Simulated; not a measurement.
# The first electron to leave Co¹⁰⁺

Aim: remove one electron from each of the outer sub-shells of Co¹⁰⁺ ([Ne] 3s2 3p5) in turn, let the ion relax, and find the cheapest removal. The parent's configuration is the lowest that an earlier search found at this level.

Program: a radial shooting solver on a logarithmic mesh, Libxc functionals. Level of theory: scalar-relativistic Kohn-Sham, BLYP, spin-polarised, spherical densities, finite nucleus; open shells are filled with parallel spins first. These are calculated values, not measurements, unless marked.

5 further runs of the same task are left out: 5 set aside as unsound or not needed.

## (1) The atom as given

* element: cobalt (Z = 27)
* charge: +10
* electrons: 17
* configuration: [Ne] 3s2 3p5
* nuclear rms radius: 3.7875 fm

Outer shells as boxes (Hund's rule):

Co¹⁰⁺
```
[Ne] core
3s [↑↓]
3p [↑↓][↑↓][↑ ]
```

In the logs a row gives level, spin channel, occupation and eigenvalue; Etot, Ekin, Encl (electron-nucleus), Eh (Hartree) and Exc are energies, all in hartree; err is the last residual, it the number of iterations.

## (2) The parent, Co¹⁰⁺

From an earlier run at this level the parent has E = -1355.235168 hartree and these outer levels (eV):

```
  level  occupation  energy (eV)
  2s up           1      -1166.1
2s down           1      -1165.5
  2p up           3      -1037.8
2p down           3      -1037.0
  3s up           1      -331.72
3s down           1      -329.17
  3p up           3      -293.08
3p down           2      -290.57
```

## (3) Remove 3p: [Ne] 3s2 3p4

Input:

```text
Z 27
configuration [Ne] 3s2 3p4
relativity scalar-relativistic
functional b88,lyp
spin polarised
nucleus finite rms 3.7875 fm
c 137.035999084
```

Log:

```text
1s      1   1.0000        -290.53062007
2s      1   1.0000         -44.35467935
2p      1   3.0000         -39.66783951
3s      1   1.0000         -13.41015789
3p      1   3.0000         -11.98880782
1s      2   1.0000        -290.47677187
2s      2   1.0000         -44.31268715
2p      2   3.0000         -39.60679668
3s      2   1.0000         -13.20215637
3p      2   1.0000         -11.78426143
Etot -1344.006506081429
Ekin 1362.43796913099
Encl -3032.8998169075803
Eh 376.81566544043943
Exc -50.36032374527824
err 1.7515217954384283e-09
it 18
```

E − E(parent) = 305.55 eV.

## (4) Remove 3s: [Ne] 3s1 3p5

Settings, as their differences from step 3:

```diff
@@ -1,3 +1,3 @@
 Z 27
-configuration [Ne] 3s2 3p4
+configuration [Ne] 3s1 3p5
 relativity scalar-relativistic
```

Log:

```text
1s      1   1.0000        -290.49784892
2s      1   1.0000         -44.34606496
2p      1   3.0000         -39.64839163
3s      1   1.0000         -13.41227759
3p      1   3.0000         -11.98905685
1s      2   1.0000        -290.44130254
2s      2   1.0000         -44.29821238
2p      2   3.0000         -39.59104823
3s      2   0.0000         -13.19890210
3p      2   2.0000         -11.78217314
Etot -1342.5890101663122
Ekin 1360.9156705018218
Encl -3030.180802663801
Eh 377.00825952271634
Exc -50.332137527049284
err 1.4133237994394402e-09
it 21
```

E − E(parent) = 344.12 eV.

## (5) Remove 2p: [He] 2s2 2p5 3s2 3p5

Settings, as their differences from step 4:

```diff
@@ -1,3 +1,3 @@
 Z 27
-configuration [Ne] 3s1 3p5
+configuration [He] 2s2 2p5 3s2 3p5
 relativity scalar-relativistic
```

Log:

```text
1s      1   1.0000        -293.38167398
2s      1   1.0000         -46.02961773
2p      1   3.0000         -41.57554251
3s      1   1.0000         -13.71595102
3p      1   3.0000         -12.31722311
1s      2   1.0000        -293.20172296
2s      2   1.0000         -45.75622491
2p      2   2.0000         -41.24747299
3s      2   1.0000         -13.58941389
3p      2   2.0000         -12.18732545
Etot -1315.574792236554
Ekin 1333.8678058259898
Encl -2956.472826069597
Eh 355.40430357954637
Exc -48.374075572493325
err 1.3942137352140368e-09
it 17
```

E − E(parent) = 1079.2 eV.

## (6) Remove 2s: [He] 2s1 2p6 3s2 3p5

Input:

```text
Z 27
configuration [He] 2s1 2p6 3s2 3p5
relativity scalar-relativistic
functional b88,lyp
spin polarised
nucleus finite rms 3.7875 fm
c 137.035999084
```

Log:

```text
1s      1   1.0000        -292.89946901
2s      1   1.0000         -45.86991594
2p      1   3.0000         -41.30721690
3s      1   1.0000         -13.69725327
3p      1   3.0000         -12.28682476
1s      2   1.0000        -292.70555297
2s      2   0.0000         -45.55900676
2p      2   3.0000         -41.02190081
3s      2   1.0000         -13.57192834
3p      2   2.0000         -12.16846732
Etot -1311.0499587060597
Ekin 1328.8022079198608
Encl -2949.5700979932926
Eh 358.23447931039794
Exc -48.51654794302581
err 9.614389265119015e-10
it 20
```

E − E(parent) = 1202.3 eV.

## (7) All runs together

```
     case   final configuration  Δ-SCF (eV)  −ε of the level emptied (eV)
remove 3p          [Ne] 3s2 3p4      305.55                        290.57
remove 3s          [Ne] 3s1 3p5      344.12                        329.17
remove 2p  [He] 2s2 2p5 3s2 3p5      1079.2                        1037.0
remove 2s  [He] 2s1 2p6 3s2 3p5      1202.3                        1165.5
```

**Reading.** The 3p electron leaves first, at 305.55 eV; the next cheapest, 3s, costs 344.12 eV. 3p is also the highest occupied level of the parent. NIST lists 305.3 eV (semi-empirical), between the same two configurations. Open shells are spherical and high-spin; term and fine-structure splittings are not resolved.

Cost: 5 timed runs behind this needed 0.09 s of wall time each, on one thread (processor not recorded).
